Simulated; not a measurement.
# ScCrO2: one candidate structure

Aim: relax ScCrO2 from this start, layered alpha-NaFeO2 type (R-3m, No. 166), and see where it ends.

The COD entry's cell or inner coordinates are ideal or old and differ from later refinements, so a difference from it is no clean test against experiment.

Method: DFT PBE, scalar-relativistic, plane waves, PAW.

## 1. Starting point

The structure is trigonal, space group R-3m (No. 166). The conventional cell has a = 3.096 Å, b = 3.096 Å, c = 16.344 Å, α = 90.00°, β = 90.00°, γ = 120.00°. Sc (site symmetry -3m) is surrounded by 6 O at 2.00 Å. Around Cr (site symmetry -3m) lie 6 O at 2.55 Å. O (site symmetry 3m) is surrounded by 3 Sc at 2.00 Å and 3 Cr at 2.55 Å.

Coordinates:

```cif
data_structure
_symmetry_space_group_name_H-M 'P 1'
_symmetry_Int_Tables_number 1
_cell_length_a 5.7338
_cell_length_b 5.7338
_cell_length_c 5.7338
_cell_angle_alpha 31.330
_cell_angle_beta 31.330
_cell_angle_gamma 31.330
_cell_volume 45.24
loop_
_atom_site_label
_atom_site_type_symbol
_atom_site_fract_x
_atom_site_fract_y
_atom_site_fract_z
_atom_site_occupancy
Sc1 Sc 0.50000 0.50000 0.50000 1
Cr1 Cr 0.00000 0.00000 0.00000 1
O1 O 0.22200 0.22200 0.22200 1
O2 O 0.77800 0.77800 0.77800 1
```

## 2. Quick check of gap, pressure and forces

Input file input.yaml:

```yaml
crystal:
  lattice:
    - [1.548206543, 0.8938574643, 5.4480213497]
    - [-1.548206543, 0.8938574643, 5.4480213497]
    - [0.0, -1.7877149288, 5.4480213497]
  atoms:
    - { symbol: Sc, position: [0.5, 0.5, 0.5] }
    - { symbol: Cr, position: [0.0, 0.0, 0.0], spin: 3.0 }
    - { symbol: O, position: [0.222, 0.222, 0.222] }
    - { symbol: O, position: [0.778, 0.778, 0.778] }
basis:
  ecutwfc: 420
kpoints:
  mp_grid: { grid: [6, 6, 6] }
hamiltonian:
  xc: pbe
scf:
  occupations: { method: gaussian, width: 0.1 }
  lower_state_search: "off"
output:
  forces: true
  stress: true
  eigenvalues: true
  populations: true
magnetization:
  spin_polarized: true
```

Run with:

```
$ dft run input.yaml --threads 1 --pin off --max-ram 2560MiB --backend cpu --events-out ev --progress --plain --runs-dir out
```

The log of the run, shortened:

```text
[...]
SCF converged after 14 iterations
an eigenvalue changed by more than its tolerance at an iteration that met the thresholds in force, so the SCF went on 1 time: the last check found none over its tolerance
Magnetization: 4.9283 μB (20.9642 up, 16.0358 down)
Absolute magnetization: 4.9313 μB (∫|ρ↑−ρ↓|, with the PAW one-centre terms)
Spin contamination: 0.0103 ħ² per cell (⟨S²⟩ above its minimum at these occupations)
Per-site moments (μB) at R_I (Å): [(0.028186965089324997, 0.8264231922851683), (3.9671023838831587, 1.0522398158549948), (0.08208708901824645, 0.8264231922851684), (0.0820870890182465, 0.8264231922851683)]
Free energy (F): -6650.444076 eV
[...]
E sigma→0 (E₀):  -6650.441600 eV
Entropy (-TS):   -0.004951 eV (-1.238 meV/atom)
Fermi energy:    13.647536 eV
[...]
--- Forces (eV/Å), atoms counted from 1 ---
  atom   1  Sc     0.00000000     0.00000000     0.00000000
  atom   2  Cr     0.00000000     0.00000000    -0.00000000
  atom   3  O     -0.00000000    -0.00000000     3.39599780
  atom   4  O     -0.00000000     0.00000000    -3.39599780
[...]
--- Stress (GPa, compression-positive) ---
       28.140251       0.000000       0.000000
        0.000000      28.140251       0.000000
        0.000000       0.000000      22.865883
  P = ⅓ Tr σ = 26.3821 GPa (263.821 kbar)
--- Band table (eV; the first three rows and the last of 64) ---
  k-point 0 ↑: bands = ["-58.6559", "-35.8253", "-30.0704", "-30.0704", "-30.0616", "-14.8600", "-14.2555", "-14.2555", "-6.8519", "-4.9526", "5.4737", "7.0799", "7.0799", "9.0890", "10.0816", "10.0816", "10.9427", "12.2706", "12.2706", "13.0846", "13.0846", "13.3934", "16.1765", "16.1765"]
[...]
--- Löwdin populations: 4 sites ---
  site symbol       q [e]    m [muB]
     0     Sc     10.0409     0.0693
     1     Cr     13.3684     4.6461
     2      O      6.7231     0.0878
     3      O      6.7231     0.0878
  spilling = 0.003905 (of n_electrons = 37.000000)
```

Wall time 7.4 s (1 thread of Arm Neoverse V1, shared host); peak memory 0.36 GiB.

By site:

```csv
atom,moment in the atom's sphere (μB),Löwdin electrons
Sc1,0.03,10.04
Cr2,3.97,13.37
O3,0.08,6.72
O4,0.08,6.72
```

From the probe: pressure 26.4 GPa, largest force 3.40 eV/Å, gap on this mesh none (metal). With stress or forces this large, a rough relaxation on a coarse mesh goes ahead of the careful one.

## 3. A loose first relaxation

Edit input.yaml of step 2 so:

```diff
@@ -7,3 +7,3 @@
     - { symbol: Sc, position: [0.5, 0.5, 0.5] }
-    - { symbol: Cr, position: [0.0, 0.0, 0.0], spin: 3.0 }
+    - { symbol: Cr, position: [0.0, 0.0, 0.0], spin: 4.36 }
     - { symbol: O, position: [0.222, 0.222, 0.222] }
@@ -26 +26,6 @@
   spin_polarized: true
+relax:
+  adjacent_minimum: "off"
+  f_tol: 0.04
+  max_steps: 70
+  cell: { stress_tol: 0.4 }
```

Run with:

```
$ dft run input.yaml --threads 1 --pin off --max-ram 2560MiB --backend cpu --events-out ev --progress --plain --runs-dir out
```

The log of the run:

```text
Warning: RAYON_NUM_THREADS=1 ignored (pool sized by the plan → 1); use --threads N
basis.fft_grid_basis auto: the FFT boxes are laid along the combinations [[1, 0, -1], [0, 1, -1], [0, 0, 1]] of the cell's own vectors, 3.096, 3.096 and 5.734 Å long. The dense box has 24×24×40 points. Along the cell's own vectors, as sized, it would have 40×40×40, 2.78 times as many. Of the 12 symmetry operations that the crystal satisfies within crystal.symmetry.tolerance (time reversal apart; of a slab, those that keep its plane) the dense box along the cell's own vectors carries 12, and the one as laid loses 8 of those. basis.fft_grid_basis: typed keeps the cell's own vectors: state it where this run's energies or levels are differenced outside the engine with another run's, or held beside a run that keeps those vectors.
Engine: dft, aarch64-unknown-linux-gnu
Pseudopotentials: kind: paw
Pseudopotential: Sc, paw, valence charge 11, recommended cutoff 420 eV (normal), Sc.paw
Pseudopotential: Cr, paw, valence charge 14, recommended cutoff 420 eV (normal), Cr.paw
Pseudopotential: O, paw, valence charge 6, recommended cutoff 420 eV (normal), O.paw
Functional definition: PBE
  parameter kappa = 0.804
  parameter beta = 0.06672455060314922
  exchange = pbe_x(kappa = kappa, mu = beta*pi^2/3)
  correlation = pbe_c(beta = beta)
Crystal: 4 atoms, lattice volume = 45.236 Å³
Basis set: ecut = 420 eV, 877 PW (Γ), FFT grids on a1−a3, a2−a3, a3, exchange–correlation on 48×48×80 points (8 copies of the dense FFT grid, shifted against one another)
Bands: 25, of which v1, the nominal top of the filled ones, is band 19 counted from 1 (18 counted from 0)
Symmetry: 12 space group operations
Space group: R-3m (ITA 166), of the structure as read, at distance tolerance 3.6e-5 Å
Magnetic group: BNS 166.97 (UNI 1327), of the structure as read, at distance tolerance 3.6e-5 Å
k-points: 32 of 216
Non-local potential: Sc, projectors of the file, l = 0: 3, l = 1: 2, l = 2: 3, l = 3: 1
Non-local potential: Cr, projectors of the file, l = 0: 3, l = 1: 2, l = 2: 3, l = 3: 1
Non-local potential: O, projectors of the file, l = 0: 2, l = 1: 2, l = 2: 1
PAW form: soft (Blöchl's): semilocal exchange-correlation on the pseudo side does not see the compensation charge
PAW one-centre angular grid: Sc, 590 points (default); XC on 64 Gauss nodes
PAW one-centre angular grid: Cr, 590 points (default); XC on 64 Gauss nodes
PAW one-centre angular grid: O, 110 points (default); XC on 64 Gauss nodes
Initial density: superposition of atomic densities (chi_scale 0.1, normalization cell, long waves kept (reshape's long-wave potential 0.18 eV rms))
Starting moments: Σ|m| = 4.36 μB on 1 of 4 sites
Initial wavefunctions: pseudopotential atomic-orbital guess
Functional: x = pbe(κ = 0.804, μ = 0.2195149727645171), c = pbe(β = 0.06672455060314922)
SCF iter   1: F=—  HF=-6650.874194 eV  |F-HF|=—  |Δ(HF+E_count)|=         —  Δρ=8.10e-2 (↑8.10e-2 ↓2.89e-2)  dr2=2.74e0  dr2_m=7.40e-1  M=4.979 μB ∫|m|=4.979 μB  β_m=0.30  ethr=3.10e-3  ⟨swp⟩=3.5  Hψ=5474  notcnv=0
preconditioner: auto → none  [insulator: Δε(μ)=0.141 eV  Ē_g=14.118 eV  σ=0.100 eV  W_gap=0.61  n_scr=16 (ndim 8)  ℏωp=28.7 eV  f_vac=0.000  D(μ)=0.36/eV (n_scr^D=2)  ε∞_Penn≈5.1]
SCF iter   2: F=—  HF=-6650.461334 eV  |F-HF|=—  |Δ(HF+E_count)|=   4.13e-1  Δρ=2.99e-2 (↑2.99e-2 ↓1.58e-2)  dr2=1.10e0  dr2_m=4.19e-2  M=4.430 μB ∫|m|=4.431 μB  β_m=0.30  ethr=3.10e-3  ⟨swp⟩=2.3  Hψ=3657  notcnv=0  defer=86
preconditioner: auto → Kerker (q_TF=auto, 2.638 Å⁻¹)  [metal: Δε(μ)=0.003 eV  Ē_g=9.906 eV  σ=0.100 eV  W_gap=0.02  n_scr=16 (ndim 8)  ℏωp=25.3 eV  f_vac=0.000  D(μ)=4.19/eV (n_scr^D=48)]
spin=Collinear: Kerker preconditioning applied to the charge; magnetization (m = ρ↑ − ρ↓) channel mixes plain (no charge-response kernel on spin).
SCF iter   3: F=—  HF=-6650.406505 eV  |F-HF|=—  |Δ(HF+E_count)|=   5.48e-2  Δρ=2.23e-2 (↑2.23e-2 ↓1.48e-2)  dr2=2.59e-1  dr2_m=7.07e-2  M=4.857 μB ∫|m|=4.857 μB  β_m=0.30  ethr=2.97e-3  ⟨swp⟩=2.4  Hψ=2575  notcnv=0  defer=74
SCF iter   4: F=—  HF=-6650.485774 eV  |F-HF|=—  |Δ(HF+E_count)|=   7.93e-2  Δρ=2.72e-2 (↑2.72e-2 ↓7.53e-3)  dr2=5.73e-1  dr2_m=5.08e-2  M=4.504 μB ∫|m|=4.505 μB  β_m=0.30  ethr=6.99e-4  ⟨swp⟩=2.3  Hψ=3296  notcnv=0  defer=70
Mixer restart at iter 4: flushing history
spin-set hold released at iteration 4 (the charge has settled, or the pull on large starting moments outlasts its swing): the magnetisation degrees of freedom join the quasi-Newton model from the next iteration; the mixer history was flushed
SCF iter   5: F=—  HF=-6650.423362 eV  |F-HF|=—  |Δ(HF+E_count)|=   6.24e-2  Δρ=8.85e-3 (↑7.92e-3 ↓8.85e-3)  dr2=1.49e-2  dr2_m=2.55e-2  M=4.807 μB ∫|m|=4.808 μB  β_m=0.29  ethr=6.99e-4  ⟨swp⟩=2.5  Hψ=2517  notcnv=0  defer=66
SCF iter   6: F=—  HF=-6650.428614 eV  |F-HF|=—  |Δ(HF+E_count)|=   5.25e-3  Δρ=7.20e-3 (↑6.76e-3 ↓7.20e-3)  dr2=1.02e-2  dr2_m=1.80e-2  M=4.832 μB ∫|m|=4.834 μB  β_m=0.33  ethr=4.02e-5  ⟨swp⟩=1.5  Hψ=1798  notcnv=0  defer=60
SCF iter   7: F=—  HF=-6650.438876 eV  |F-HF|=—  |Δ(HF+E_count)|=   1.03e-2  Δρ=3.90e-3 (↑3.83e-3 ↓3.90e-3)  dr2=3.64e-3  dr2_m=5.42e-3  M=4.882 μB ∫|m|=4.884 μB  β_m=0.63  ethr=2.76e-5  ⟨swp⟩=2.2  Hψ=2330  notcnv=0  defer=60
SCF iter   8: F=—  HF=-6650.443991 eV  |F-HF|=—  |Δ(HF+E_count)|=   5.11e-3  Δρ=4.10e-4 (↑4.07e-4 ↓4.10e-4)  dr2=3.96e-4  dr2_m=2.96e-5  M=4.924 μB ∫|m|=4.927 μB  β_m=0.69  ethr=9.85e-6  ⟨swp⟩=2.0  Hψ=2858  notcnv=0  defer=60
SCF iter   9: F=—  HF=-6650.444044 eV  |F-HF|=—  |Δ(HF+E_count)|=   5.34e-5  Δρ=4.80e-4 (↑4.80e-4 ↓1.82e-4)  dr2=1.91e-4  dr2_m=3.15e-5  M=4.925 μB ∫|m|=4.928 μB  β_m=0.82  ethr=1.07e-6  ⟨swp⟩=2.2  Hψ=2069  notcnv=0  defer=60
SCF iter  10: F=—  HF=-6650.444051 eV  |F-HF|=—  |Δ(HF+E_count)|=   6.17e-6  Δρ=2.71e-4 (↑2.71e-4 ↓1.13e-4)  dr2=5.54e-5  dr2_m=9.37e-6  M=4.928 μB ∫|m|=4.931 μB  β_m=0.81  ethr=5.15e-7  ⟨swp⟩=2.2  Hψ=1963  notcnv=0  defer=60
SCF iter  11: F=—  HF=-6650.444074 eV  |F-HF|=—  |Δ(HF+E_count)|=   2.32e-5  Δρ=9.06e-5 (↑9.06e-5 ↓4.88e-5)  dr2=3.55e-6  dr2_m=1.66e-6  M=4.929 μB ∫|m|=4.932 μB  β_m=0.90  ethr=1.50e-7  ⟨swp⟩=1.8  Hψ=1779  notcnv=0  defer=61
SCF iter  12: F=—  HF=-6650.444076 eV  |F-HF|=—  |Δ(HF+E_count)|=   1.90e-6  Δρ=3.93e-5 (↑3.93e-5 ↓9.63e-6)  dr2=4.99e-7  dr2_m=1.88e-7  M=4.928 μB ∫|m|=4.931 μB  β_m=0.95  ethr=9.59e-9  ⟨swp⟩=2.0  Hψ=2281  notcnv=0  defer=61
SCF iter  13: F=-6650.444076 eV  HF=-6650.444076 eV  |F-HF|=1.03e-8  |Δ(HF+E_count)|=   2.47e-8  Δρ=3.93e-6 (↑3.93e-6 ↓2.73e-6)  dr2=2.63e-8  dr2_m=1.77e-9  M=4.928 μB ∫|m|=4.931 μB  ethr=2.70e-10  ⟨swp⟩=4.3  Hψ=5618  notcnv=0
SCF 1 converged in 13 iterations: F = -6650.444076 eV  dr2 = 2.63e-8
relax step   1: F+E_penalty+E_count = -6650.44407564 eV  Δ(F+E_penalty+E_count) = +0.000e0 eV  max|allowed force component| = 3.396e0 eV/Å  Δτ_max = 0.0000 Å  P = +26.382 GPa  Ω = 45.236 Å³  (13 SCF iters, dr2 threshold 1.00e-7 eV, accepted)
[... from here on, the SCF cycles and remarks between the steps are left out ...]
relax step   2: F+E_penalty+E_count = -6651.15214702 eV  Δ(F+E_penalty+E_count) = -7.081e-1 eV  max|allowed force component| = 8.267e-1 eV/Å  Δτ_max = 0.1078 Å  P = +6.169 GPa  Ω = 48.202 Å³  energy of the carried Pulay correction = -1.013e-2 eV  (8 SCF iters, dr2 threshold 4.00e-7 eV, accepted)
relax step   3: F+E_penalty+E_count = -6651.21562826 eV  Δ(F+E_penalty+E_count) = -6.348e-2 eV  max|allowed force component| = 1.466e-1 eV/Å  Δτ_max = 0.0502 Å  P = +1.465 GPa  Ω = 48.622 Å³  energy of the carried Pulay correction = -1.152e-2 eV  (8 SCF iters, dr2 threshold 4.00e-7 eV, accepted)
relax step   4: F+E_penalty+E_count = -6651.25236594 eV  Δ(F+E_penalty+E_count) = -3.674e-2 eV  max|allowed force component| = 1.904e-1 eV/Å  Δτ_max = 0.0265 Å  P = -0.529 GPa  Ω = 48.376 Å³  energy of the carried Pulay correction = -1.071e-2 eV  (9 SCF iters, dr2 threshold 4.00e-7 eV, accepted)
relax step   5: F+E_penalty+E_count = -6651.30869915 eV  Δ(F+E_penalty+E_count) = -5.633e-2 eV  max|allowed force component| = 3.276e-1 eV/Å  Δτ_max = 0.0709 Å  P = +0.444 GPa  Ω = 46.205 Å³  energy of the carried Pulay correction = -3.383e-3 eV  (9 SCF iters, dr2 threshold 4.00e-7 eV, accepted)
relax step   6: F+E_penalty+E_count = -6651.33677311 eV  Δ(F+E_penalty+E_count) = -2.807e-2 eV  max|allowed force component| = 2.089e-1 eV/Å  Δτ_max = 0.1060 Å  P = +1.365 GPa  Ω = 43.844 Å³  energy of the carried Pulay correction = +4.989e-3 eV  (10 SCF iters, dr2 threshold 4.00e-7 eV, accepted)
relax step   7: F+E_penalty+E_count = -6651.31236447 eV  Δ(F+E_penalty+E_count) = +2.441e-2 eV  max|allowed force component| = 3.216e-1 eV/Å  Δτ_max = 0.0727 Å  P = -2.221 GPa  Ω = 44.401 Å³  energy of the carried Pulay correction = +2.976e-3 eV  (11 SCF iters, dr2 threshold 4.00e-7 eV, rejected (line search))
relax step   8: F+E_penalty+E_count = -6651.34654416 eV  Δ(F+E_penalty+E_count) = -9.771e-3 eV  max|allowed force component| = 1.793e-2 eV/Å  Δτ_max = 0.0256 Å  P = +0.072 GPa  Ω = 44.018 Å³  energy of the carried Pulay correction = +4.357e-3 eV  (11 SCF iters, accepted)
relax step   9: F+E_penalty+E_count = -6651.35071850 eV  Δ(F+E_penalty+E_count) = -4.174e-3 eV  max|allowed force component| = 1.708e-2 eV/Å  Δτ_max = 0.0000 Å  P = +0.178 GPa  Ω = 44.018 Å³  stress off target by 4.36e-1 GPa  SCF on the basis re-selected at this cell (its energy is not comparable with the rows above)  (6 SCF iters)
relax step  10: F+E_penalty+E_count = -6651.35162930 eV  Δ(F+E_penalty+E_count) = -9.108e-4 eV  max|allowed force component| = 1.534e-2 eV/Å  Δτ_max = 0.0123 Å  P = +0.234 GPa  Ω = 43.834 Å³  energy of the carried Pulay correction = +6.391e-4 eV  (7 SCF iters, dr2 threshold 4.00e-7 eV, accepted)
relax step  11: F+E_penalty+E_count = -6651.35097672 eV  Δ(F+E_penalty+E_count) = +6.526e-4 eV  max|allowed force component| = 1.566e-2 eV/Å  Δτ_max = 0.0000 Å  P = +0.211 GPa  Ω = 43.834 Å³  stress off target by 2.65e-1 GPa  SCF on the basis re-selected at this cell (its energy is not comparable with the rows above)  (6 SCF iters)
basis re-selected at this cell: Δ(F+E_penalty+E_count) = +6.526e-4 eV, ΔP = -0.023 GPa vs the last step (what re-selecting the basis moved, of the pressure what is left beyond the Pulay correction that the steps carried, after the strain that the cell walked since its last selection, with what the two solves' SCF thresholds leave and, on support functions, any second-order correction that the steps lacked; it is no measure of the basis error at this ecutwfc). This SCF's stress stands 2.65e-1 GPa from its target on what of the cell is left free (relax.cell.stress_tol is 4.00e-1 GPa) and its largest allowed force component is 1.57e-2 eV/Å (relax.f_tol is 4.00e-2 eV/Å): within both
SCF converged after 6 iterations
Magnetization: 3.5998 μB (20.2999 up, 16.7001 down)
Absolute magnetization: 3.9434 μB (∫|ρ↑−ρ↓|, with the PAW one-centre terms)
Spin contamination: 0.1998 ħ² per cell (⟨S²⟩ above its minimum at these occupations)
Per-site moments (μB) at R_I (Å): [(-0.10825518198443063, 0.9048716398035865), (3.137574240495566, 0.9291540174343715), (0.05308789379628918, 0.9048716398035865), (0.053087893796288914, 0.9048716398035865)]
Free energy (F): -6651.350977 eV
Harris-Foulkes:  -6651.350977 eV  (|F-HF|=6.00e-10)
Internal energy: -6651.321516 eV  (E = F + TS)
E sigma→0 (E₀):  -6651.336246 eV
Entropy (-TS):   -0.029461 eV (-7.365 meV/atom)
Fermi energy:    14.940966 eV
--- Per-component energies (eV) ---
  E_band       = -287.286350
  E_kinetic    = 959.691865
  E_local      = -2628.123395  (includes V_loc(G=0)·N_el)
  E_nonlocal   = 264.664540
  E_hartree    = 1024.085167
  E_xc         = -392.148879
  E_vxc        = -496.444160  (∫ρ·V_xc dr)
  E_paw        = -2472.490555  (= ΣΔE_a)
  E_vpaw       = -435.251549  (= ΣTr[D̂ρ^β])
  E_aug_tail   = 0.005259  (compensation charges beyond the density's cutoff)
  E_ewald      = -3407.005517
  E_smearing   = -0.029461  (= −TS)
  E_closure    = -0.000000  (closes the sum)
  Σ components = -6651.350977   (vs F -6651.350977, Δ=0.00e0)
--- Forces (eV/Å), atoms counted from 1 ---
  atom   1  Sc    -0.00000000     0.00000000     0.00000000
  atom   2  Cr     0.00000000     0.00000000    -0.00000000
  atom   3  O      0.00000000     0.00000000    -0.01566353
  atom   4  O      0.00000000    -0.00000000     0.01566353
  max |Σ_I F_I| component: 3.47e-18 eV/Å
--- Stress (GPa, compression-positive) ---
        0.184394       0.000000       0.000000
        0.000000       0.184394      -0.000000
        0.000000      -0.000000       0.265161
  P = ⅓ Tr σ = 0.2113 GPa (2.113 kbar)
--- Band table (eV; the first three rows and the last of 64) ---
  k-point 0 ↑: bands = ["-58.0115", "-35.5055", "-29.4755", "-29.3847", "-29.3847", "-14.3334", "-13.9809", "-13.9809", "-6.2481", "-5.0093", "6.2325", "8.0079", "8.0079", "10.0017", "10.0017", "10.1999", "13.0324", "13.0324", "13.1725", "14.2198", "14.2198", "14.8788", "16.5430", "16.5430", "16.7131"]
  k-point 1 ↑: bands = ["-58.0098", "-35.4897", "-29.4720", "-29.4039", "-29.3893", "-14.2900", "-14.1379", "-14.0079", "-5.9930", "-5.1251", "6.6466", "8.0483", "8.1265", "8.7422", "9.6244", "9.7364", "12.9405", "13.4063", "13.4671", "14.4245", "14.6554", "15.8317", "16.2242", "16.6935", "16.7073"]
  k-point 2 ↑: bands = ["-58.0062", "-35.4578", "-29.4649", "-29.4421", "-29.3984", "-14.4395", "-14.1928", "-14.0613", "-5.6017", "-5.2299", "7.2840", "7.4739", "8.0262", "8.3650", "8.9604", "9.0494", "12.7404", "13.8822", "13.9030", "14.8448", "14.8599", "15.3301", "16.9278", "17.2617", "17.3505"]
[... 1 line left out ...]
--- Relaxed structure (9 steps of the walk, 8 accepted, 2 SCFs on fresh bases) ---
  F+E_penalty+E_count = -6651.35097672 eV   max|allowed force component| = 1.566e-2 eV/Å   (the final SCF, on the basis selected at the relaxed cell)
  cell:  # Å, volume = 43.8339 Å³
    - [1.5994106416535803, 0.9234201644731813, 4.946513101948618]
    - [-1.5994106416535803, 0.9234201644731813, 4.946513101948618]
    - [-5.681184665338971e-33, -1.8468403290371576, 4.946513101931669]
  atoms:
    - { symbol: Sc, position: [0.5000000000000001, 0.5000000000000001, 0.5] }
    - { symbol: Cr, position: [-4.2455131620891334e-19, -4.2455131620891305e-19, -4.2455131614633324e-19] }
    - { symbol: O, position: [0.24643442867989596, 0.24643442867989596, 0.2464344286798959] }
    - { symbol: O, position: [0.7535655713201042, 0.7535655713201042, 0.7535655713201042] }
--- Löwdin populations: 4 sites ---
  site symbol       q [e]    m [muB]
     0     Sc     10.1007    -0.1956
     1     Cr     13.2176     3.6539
     2      O      6.7698     0.0651
     3      O      6.7698     0.0651
  spilling = 0.003840 (of n_electrons = 37.000000)
```

Run time: 56 s. Hardware: 1 thread of Arm Neoverse V1, shared host; peak memory 0.38 GiB.

Step by step:

| step | energy from step 1 (eV/cell) | largest force component (eV/Å) | pressure (GPa) | volume (Å³) |
| --- | --- | --- | --- | --- |
| 1 | 0.0000 | 3.3959 | 26.38 | 45.24 |
| 2 | -0.7081 | 0.8267 | 6.17 | 48.20 |
| 3 | -0.7716 | 0.1466 | 1.47 | 48.62 |
| 4 | -0.8083 | 0.1904 | -0.53 | 48.38 |
| 5 | -0.8646 | 0.3276 | 0.44 | 46.21 |
| 6 | -0.8927 | 0.2089 | 1.36 | 43.84 |
| 7 | -0.8683 | 0.3216 | -2.22 | 44.40 |
| 8 | -0.9025 | 0.0179 | 0.07 | 44.02 |
| 9 | -0.9066 | 0.0171 | 0.18 | 44.02 |
| 10 | -0.9076 | 0.0153 | 0.23 | 43.83 |
| 11 | -0.9069 | 0.0157 | 0.21 | 43.83 |

Step 1 is the start. Steps 9, 11 each repeat the geometry before them on a plane-wave basis chosen anew, so the energy can jump there without any move. Step 7 was tried and not accepted.

Lengths and angles in the start's conventional setting:

|  | before | after | change |
| --- | --- | --- | --- |
| a (Å) | 3.096 | 3.199 | +3.3 % |
| b (Å) | 3.096 | 3.199 | +3.3 % |
| c (Å) | 16.344 | 14.840 | -9.2 % |
| volume (Å³/atom) | 11.31 | 10.96 | -3.1 % |
| shortest distance (Å) | 2.003 | 2.194 | +9.5 % |
| space group (0.01 Å) | R-3m | R-3m | same |

The run keeps the 12 symmetry operations of the start, so it could not have lowered the symmetry.

By site:

```csv
atom,moment in the atom's sphere (μB),Löwdin electrons
Sc1,-0.11,10.10
Cr2,3.14,13.22
O3,0.05,6.77
O4,0.05,6.77
```

(Part 1 of 2 ends here.)
